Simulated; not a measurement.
# C4H11B: a spread of methods and bases, part 2 of 2

Gaussian basis; the settings change from run to run. Earlier steps stand in the parts before.

## Step 6: B97M-V/x2c-TZVPPall

Set apart from the defaults: coordinates scaled by 1.12, high accuracy.

Contents of in.yaml:

```yaml
crystal:
  periodic: [false, false, false]
  atoms:
    - {symbol: B, position_ang: [-0.397723, 1.421720, -1.086498]}
    - {symbol: C, position_ang: [-0.106590, 0.008471, -0.111112]}
    - {symbol: C, position_ang: [1.152501, 0.674231, 0.882454]}
    - {symbol: C, position_ang: [0.509558, -1.336316, -0.964400]}
    - {symbol: C, position_ang: [-1.414276, -0.456402, 0.883891]}
    - {symbol: H, position_ang: [0.327827, 1.643996, -2.194942]}
    - {symbol: H, position_ang: [-1.259778, 2.366098, -0.674813]}
    - {symbol: H, position_ang: [1.515776, -0.186551, 1.678177]}
    - {symbol: H, position_ang: [0.771384, 1.638978, 1.534203]}
    - {symbol: H, position_ang: [2.133535, 1.008556, 0.229524]}
    - {symbol: H, position_ang: [0.877171, -2.215286, -0.190379]}
    - {symbol: H, position_ang: [-0.342110, -1.824804, -1.696427]}
    - {symbol: H, position_ang: [1.464782, -1.023762, -1.662856]}
    - {symbol: H, position_ang: [-2.337362, -0.910367, 0.219327]}
    - {symbol: H, position_ang: [-1.071715, -1.325995, 1.679695]}
    - {symbol: H, position_ang: [-1.848741, 0.492009, 1.523995]}
basis:
  gaussian: {orbitals: x2c-TZVPPall}
hamiltonian: {xc: {name: B97M-V}}
accuracy: high
```

On the command line:

```sh
> dft run in.yaml --threads 4 --pin off --events-out ev --progress --plain --max-ram 10444MiB
```

The log of the run, cut to the lines that bear on the results:

```text
Functional definition: B97M-V
  name "B97M-V"
  cite "Mardirossian & Head-Gordon, J. Chem. Phys. 142, 074111 (2015) doi:10.1063/1.4907719"
  cite "Becke, J. Chem. Phys. 107, 8554 (1997) doi:10.1063/1.475007"
  cite "Vydrov & Van Voorhis, J. Chem. Phys. 133, 244103 (2010) doi:10.1063/1.3521275"
  # Of w^i u^j: cxij and so on, Table III.
[...]
  gx(w, u) = cx00 + cx01*u + cx02*u^2 + (cx10 + cx11*u)*w
  gss(w, u) = css00 + css02*u^2 + css10*w + (css32*w^3 + css42*w^4)*u^2
  gos(w, u) = cos00 + cos01*u + cos03*u^3 + cos10*w + cos32*w^3*u^2
[...]
      + integral(e_c_pw_mod_opposite_spin*gos(b97_w_opposite, b97_u_opposite)) + vv10(b, c)
5726 factors; integrals over basis functions are off by at most 3.9e-8 eV
[...]
mean field -5003.24297313 eV, -183.8657879428 hartree, gradient 9.5e-8 eV, S^2 0.000000; 0 other end points of the search recorded, 0 dependent functions left out
reference -5003.24298098 eV, -183.8657882311 hartree; 20, 20 occupied and 289, 289 virtual orbitals, 5726 factors
Total energy: -5003.24298098 eV, -183.8657882311 hartree
Relativity: scalar
```

Wall time 38 s (4 threads of Intel Xeon Platinum 8488C, shared host); peak memory 3.4 GiB.

## Step 7: PBE-QIDH/6-31++G**

Options: charge +1, multiplicity 2, atoms shaken by 0.15 Å, high accuracy.

Contents of in.yaml:

```yaml
crystal:
  periodic: [false, false, false]
  atoms:
    - {symbol: B, position_ang: [-0.410888, 1.382977, -0.954578]}
    - {symbol: C, position_ang: [-0.396863, 0.134491, 0.036490]}
    - {symbol: C, position_ang: [1.083541, 0.457061, 0.963682]}
    - {symbol: C, position_ang: [0.552184, -1.261085, -0.552480]}
    - {symbol: C, position_ang: [-1.459717, -0.481322, 0.703276]}
    - {symbol: H, position_ang: [0.153152, 1.380175, -1.691994]}
    - {symbol: H, position_ang: [-1.318716, 2.084472, -0.327724]}
    - {symbol: H, position_ang: [1.514029, -0.090522, 1.560515]}
    - {symbol: H, position_ang: [0.823109, 1.568413, 1.547591]}
    - {symbol: H, position_ang: [2.127578, 0.807680, 0.486339]}
    - {symbol: H, position_ang: [0.541993, -1.938776, -0.428933]}
    - {symbol: H, position_ang: [-0.323993, -1.458140, -1.577747]}
    - {symbol: H, position_ang: [1.334532, -0.896085, -1.694834]}
    - {symbol: H, position_ang: [-2.092970, -0.811490, 0.473047]}
    - {symbol: H, position_ang: [-0.832203, -1.241486, 1.273914]}
    - {symbol: H, position_ang: [-1.971256, 0.451821, 1.402695]}
basis:
  gaussian: {orbitals: "6-31++G**"}
total_charge: 1
magnetization: {spin_polarized: true, initial_magnetization: 1}
hamiltonian: {xc: {name: PBE-QIDH}}
accuracy: high
output: {forces: true}
```

Launched as before.

The log of the run, cut to the lines that bear on the results:

```text
Functional definition: PBE-QIDH
  name "PBE-QIDH"
  cite "Brémond, Sancho-García, Pérez-Jiménez & Adamo, J. Chem. Phys. 141, 031101 (2014) doi:10.1063/1.4890314"
  cite "Perdew, Burke & Ernzerhof, Phys. Rev. Lett. 77, 3865 (1996) doi:10.1103/PhysRevLett.77.3865"
[...]
3622 factors; integrals over basis functions are off by at most 3.3e-9 eV
[...]
mean field -4958.38635545 eV, -182.2173376477 hartree, gradient 8.3e-8 eV, S^2 0.770047; 2 other end points of the search recorded, 0 dependent functions left out
5 core orbitals not correlated: weight in the atoms' cores, before any rotation towards them, 1.000 or more for the frozen orbitals, at most 0.000 for the correlated occupied ones
reference -4958.38635955 eV, -182.2173377984 hartree; 15, 14 occupied and 141, 142 virtual orbitals, 3622 factors
second order -20.87813624 eV of doubles, -0.00000000 eV of singles
[...]
Atom 6 at    -1.318716     2.084472    -0.327724 Å, force     1.778211    -0.237673    -1.876916 eV/Å
Atom 7 at     1.514029    -0.090522     1.560515 Å, force     2.850559    -7.315768     7.073773 eV/Å
Atom 8 at     0.823109     1.568413     1.547591 Å, force     0.045492    -3.160888    -1.507196 eV/Å
Atom 9 at     2.127578     0.807680     0.486339 Å, force    -2.950472    -0.586737    -0.491693 eV/Å
Atom 10 at     0.541993    -1.938776    -0.428933 Å, force     0.382716   -51.723970    12.129575 eV/Å
Atom 11 at    -0.323993    -1.458140    -1.577747 Å, force     1.464589     1.168383     2.732679 eV/Å
Atom 12 at     1.334532    -0.896085    -1.694834 Å, force    -1.682472    -1.224106     4.646710 eV/Å
Atom 13 at    -2.092970    -0.811490     0.473047 Å, force   -29.175811   -15.295654   -12.771973 eV/Å
Atom 14 at    -0.832203    -1.241486     1.273914 Å, force    -2.123767     0.939765     0.517161 eV/Å
Atom 15 at    -1.971256     0.451821     1.402695 Å, force     1.689936    -2.719776    -1.277511 eV/Å
Dipole moment:     0.178595    -0.072441    -0.132726 e Å
```

Wall time 34 s (4 threads of Intel Xeon Platinum 8488C, shared host); peak memory 1.4 GiB.

Largest force 57.934 eV/Å, ⟨S²⟩ 0.770.

## Step 8: B3LYP5/cc-pVTZ

Options: charge +1, multiplicity 2, a grid of angular degree 11, high accuracy.

Contents of in.yaml:

```yaml
crystal:
  periodic: [false, false, false]
  atoms:
    - {symbol: B, position_ang: [-0.355110, 1.269393, -0.970088]}
    - {symbol: C, position_ang: [-0.095169, 0.007563, -0.099207]}
    - {symbol: C, position_ang: [1.029019, 0.601992, 0.787906]}
    - {symbol: C, position_ang: [0.454963, -1.193140, -0.861071]}
    - {symbol: C, position_ang: [-1.262746, -0.407502, 0.789188]}
    - {symbol: H, position_ang: [0.292703, 1.467854, -1.959770]}
    - {symbol: H, position_ang: [-1.124802, 2.112588, -0.602511]}
    - {symbol: H, position_ang: [1.353372, -0.166564, 1.498372]}
    - {symbol: H, position_ang: [0.688736, 1.463374, 1.369824]}
    - {symbol: H, position_ang: [1.904942, 0.900497, 0.204932]}
    - {symbol: H, position_ang: [0.783188, -1.977934, -0.169981]}
    - {symbol: H, position_ang: [-0.305456, -1.629289, -1.514667]}
    - {symbol: H, position_ang: [1.307841, -0.914073, -1.484693]}
    - {symbol: H, position_ang: [-2.086930, -0.812828, 0.195827]}
    - {symbol: H, position_ang: [-0.956889, -1.183924, 1.499727]}
    - {symbol: H, position_ang: [-1.650662, 0.439293, 1.360710]}
basis:
  gaussian: {orbitals: cc-pVTZ, final_grid: {core_spheres: 5, valence_spheres: 4, degree: 11}}
total_charge: 1
magnetization: {spin_polarized: true, initial_magnetization: 1}
hamiltonian: {xc: {name: B3LYP5}}
accuracy: high
```

The command is unchanged.

The log of the run, cut to the lines that bear on the results:

```text
Functional definition: B3LYP5
  name "B3LYP5"
  cite "Stephens, Devlin, Chabalowski & Frisch, J. Phys. Chem. 98, 11623 (1994) doi:10.1021/j100096a001"
  cite "Becke, Phys. Rev. A 38, 3098 (1988) doi:10.1103/PhysRevA.38.3098"
  cite "Lee, Yang & Parr, Phys. Rev. B 37, 785 (1988) doi:10.1103/PhysRevB.37.785"
  cite "Vosko, Wilk & Nusair, Can. J. Phys. 58, 1200 (1980) doi:10.1139/p80-159"
[...]
5611 factors; integrals over basis functions are off by at most 3.6e-9 eV
[...]
mean field -4991.55644836 eV, -183.4363160786 hartree, gradient 4.6e-8 eV, S^2 0.752608; 6 other end points of the search recorded, 0 dependent functions left out
reference -4991.55650104 eV, -183.4363180146 hartree; 20, 19 occupied and 284, 285 virtual orbitals, 5611 factors
Total energy: -4991.55650104 eV, -183.4363180146 hartree
```

Wall time 26 s (4 threads of Intel Xeon Platinum 8488C, shared host); peak memory 3.4 GiB.

⟨S²⟩ 0.753.

## Step 9: r2SCAN/aug-pcseg-2

Options: density fitting with cc-pVTZ-jkfit, relativity set to scalar.

in.yaml: that of step 8 with these lines changed.

```diff
@@ -20,6 +20,4 @@
 basis:
-  gaussian: {orbitals: cc-pVTZ, final_grid: {core_spheres: 5, valence_spheres: 4, degree: 11}}
-total_charge: 1
-magnetization: {spin_polarized: true, initial_magnetization: 1}
-hamiltonian: {xc: {name: B3LYP5}}
-accuracy: high
+  gaussian: {orbitals: aug-pcseg-2, fitting: {mean_field: cc-pVTZ-jkfit}}
+hamiltonian: {xc: {name: r2SCAN}, pseudopotentials: {relativity: scalar}}
+output: {forces: true}
```

The command is unchanged.

The log of the run, cut to the lines that bear on the results:

```text
Functional definition: r2SCAN
  name "r2SCAN"
  cite "Furness, Kaplan, Ning, Perdew & Sun, J. Phys. Chem. Lett. 11, 8208 (2020) doi:10.1021/acs.jpclett.0c02405"
  cite "Furness, Kaplan, Ning, Perdew & Sun, J. Phys. Chem. Lett. 11, 9248 (2020) doi:10.1021/acs.jpclett.0c03077"
  parent r2scan
[...]
725 factors; integrals over basis functions are off by at most 7.7e-1 eV
[...]
mean field -5003.59495024 eV, -183.8787228629 hartree, gradient 9.9e-6 eV, S^2 0.000000; 0 other end points of the search recorded, 0 dependent functions left out
[...]
reference -5003.59497648 eV, -183.8787238270 hartree; 20, 20 occupied and 463, 463 virtual orbitals, 725 factors
Total energy: -5003.59497648 eV, -183.8787238270 hartree
Relativity: scalar
Atom 0 at    -0.355110     1.269393    -0.970088 Å, force    -0.000659     0.056489    -0.027653 eV/Å
[...]
Atom 6 at    -1.124802     2.112588    -0.602511 Å, force     0.031863    -0.037110    -0.005140 eV/Å
Atom 7 at     1.353372    -0.166564     1.498372 Å, force    -0.012561     0.010468    -0.018648 eV/Å
Atom 8 at     0.688736     1.463374     1.369824 Å, force     0.012781    -0.030435    -0.012490 eV/Å
Atom 9 at     1.904942     0.900497     0.204932 Å, force    -0.024184    -0.012668     0.022351 eV/Å
Atom 10 at     0.783188    -1.977934    -0.169981 Å, force    -0.009668     0.015769    -0.015332 eV/Å
Atom 11 at    -0.305456    -1.629289    -1.514667 Å, force     0.024359     0.016092     0.022302 eV/Å
Atom 12 at     1.307841    -0.914073    -1.484693 Å, force    -0.029773    -0.011293     0.023687 eV/Å
Atom 13 at    -2.086930    -0.812828     0.195827 Å, force     0.028480     0.014267     0.018226 eV/Å
Atom 14 at    -0.956889    -1.183924     1.499727 Å, force    -0.007425     0.015233    -0.017079 eV/Å
Atom 15 at    -1.650662     0.439293     1.360710 Å, force     0.014326    -0.031369    -0.019095 eV/Å
Dipole moment:     0.053600    -0.093001     0.099942 e Å
```

It took 7.5 s on 4 threads of Intel Xeon Platinum 8488C, shared host; peak memory 0.98 GiB.

Largest force 0.191 eV/Å, dipole 0.70 D.

## Step 10: revPBE/x2c-TZVPPall

Options: D3(BJ) with three-body dispersion, high accuracy.

in.yaml: that of step 9 with these lines changed.

```diff
@@ -20,4 +20,4 @@
 basis:
-  gaussian: {orbitals: aug-pcseg-2, fitting: {mean_field: cc-pVTZ-jkfit}}
-hamiltonian: {xc: {name: r2SCAN}, pseudopotentials: {relativity: scalar}}
-output: {forces: true}
+  gaussian: {orbitals: x2c-TZVPPall}
+hamiltonian: {xc: {name: revPBE}, dispersion: d3bjatm}
+accuracy: high
```

Launched as before.

The log of the run:

```text
Functional definition: revPBE
  name "revPBE"
  cite "Zhang & Yang, Phys. Rev. Lett. 80, 890 (1998) doi:10.1103/PhysRevLett.80.890"
  cite "Perdew, Burke & Ernzerhof, Phys. Rev. Lett. 77, 3865 (1996) doi:10.1103/PhysRevLett.77.3865"
  parameter kappa = 1.245
  parameter beta = 0.06672455060314922
  exchange = pbe_x(kappa = kappa, mu = beta*pi^2/3)
  correlation = pbe_c(beta = beta)
5636 factors; integrals over basis functions are off by at most 1.3e-8 eV
mean field evaluation 1: about -4987.1161 eV, gradient 8.6e1 eV
mean field evaluation 2: about -4936.4979 eV, gradient 1.6e2 eV
mean field evaluation 4: about -5004.9711 eV, gradient 1.2e1 eV
mean field evaluation 8: about -5005.2986 eV, gradient 8.6e-1 eV
mean field evaluation 16: about -5005.3006 eV, gradient 1.9e-5 eV
mean field -5005.30063413 eV, -183.9414055898 hartree, gradient 7.0e-8 eV, S^2 0.000000; 0 other end points of the search recorded, 0 dependent functions left out
reference -5005.30064004 eV, -183.9414058067 hartree; 20, 20 occupied and 289, 289 virtual orbitals, 5636 factors
Total energy: -5006.17417327 eV, -183.9735075608 hartree
Relativity: scalar
```

It took 15 s on 4 threads of Intel Xeon Platinum 8488C, shared host; peak memory 3.1 GiB.

## Step 11: The runs in one table

| level | charge | multiplicity | geometry | functions | energy (eV) | time |
| --- | --- | --- | --- | --- | --- | --- |
| wPBEh/pcseg-2 | 0 | 1 | relaxed | 304 | -4999.140 | 17 s |
| wB97M-V/cc-pVTZ-DK | 1 | 2 | relaxed | 304 | -4993.337 | 37 s |
| PBEsol/aug-cc-pVDZ | 0 | 1 | relaxed | 214 | -4972.912 | 1.6 s |
| PBE-QIDH/cc-pVTZ | 0 | 3 | relaxed, point charge | 304 | -4992.961 | 30 s |
| B97M-V/x2c-TZVPPall | 0 | 1 | scaled | 309 | -5003.243 | 38 s |
| PBE-QIDH/6-31++G** | 1 | 2 | shaken | 161 | -4965.346 | 34 s |
| B3LYP5/cc-pVTZ | 1 | 2 | relaxed | 304 | -4991.557 | 26 s |
| r2SCAN/aug-pcseg-2 | 0 | 1 | relaxed | 483 | -5003.595 | 7.5 s |
| revPBE/x2c-TZVPPall | 0 | 1 | relaxed | 309 | -5006.174 | 15 s |

## Step 12: Outcome

This closing draws on all 2 parts.

| quantity | value |
| --- | --- |
| runs | 9 |
| quickest | PBEsol/aug-cc-pVDZ, 1.6 s |
| slowest | B97M-V/x2c-TZVPPall, 38 s |
| spread of total energies, same state and geometry | 33.3 eV |
| dipole, same state and geometry | 0.70 to 0.77 D |

In words: Run time spans a factor of 23, from PBEsol/aug-cc-pVDZ to B97M-V/x2c-TZVPPall. The jobs differ in tasks and options as well as level. The totals spread over 33 eV; they can't be compared across methods or bases. At the PBE0-D4/def2-TZVP geometry and in the same state, the sound runs without point charges leave forces up to 0.56 eV/Å (PBEsol/aug-cc-pVDZ).
